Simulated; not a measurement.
TaTiCN under changes of volume

One of the cells (10.533 Å³/atom); the others are scaled copies at fixed shape and fractional positions:

```xyz
4
Lattice="1.5466 0.8929 5.0848 -1.5466 0.8929 5.0848 0.0000 -1.7858 5.0848" Properties=species:S:1:pos:R:3 pbc="T T T"
Ta    0.0000    0.0000   11.3941
Ti    0.0000    0.0000    3.8806
N     0.0000    0.0000    7.6380
C     0.0000    0.0000   15.2231
```

The cell comes from a database or a generator and needn't be the stable form of this composition.

```yaml
Program: an electronic-structure code
Functional: LDA
Potentials_or_basis: built-in PAW
Cutoff: "420 eV (not typed: the program's choice for these potentials)"
k_mesh: 10 × 10 × 10
Occupations: fermi-dirac, width 0.05 eV
Spin: no spin polarisation
```

```tsv
volume (Å³/atom)	energy over the lowest point (meV/atom)	pressure (GPa)	largest force (eV/Å)
9.901	0.56	4.0	0.379
10.112	0.00	-3.0	0.286
10.322	8.23	-9.3	0.198
10.533	24.35	-15.0	0.116
10.744	?	?	?
10.954	77.03	-24.7	0.269
11.165	112.21	-28.7	0.342
```

Q: What does the run at 10.744 Å³/atom give?

A: Energy over the lowest point 47.53 meV/atom; pressure -20.1 GPa; largest force 0.191 eV/Å.

Worked out: A Birch-Murnaghan fit of order 3 (a polynomial in V^(-2/3)) to the other rows has its minimum at 10.02 Å³/atom with B0 = V·E''(V) = 335 GPa and B' = 4.3 at fixed shape and positions, which overstates the stiffness. 

Energies are extrapolated to zero smearing.

Caveats: the PAW data sets come from PBE, with cores solved anew for the run's functional, which leaves a small shift of forces and pressure.

Timing: 7 timed runs behind this (LDA single point; inputs of 4 atoms) needed 8 to 12 s of wall time each (median 8.4 s), on 2 threads of Arm Neoverse N1. Launch command: `dft run input.yaml --threads 2 --pin off --max-ram 5632MiB --backend cpu --events-out ev --progress --plain --runs-dir out`. The hosts were shared, so the times are rough. The program was a development build.
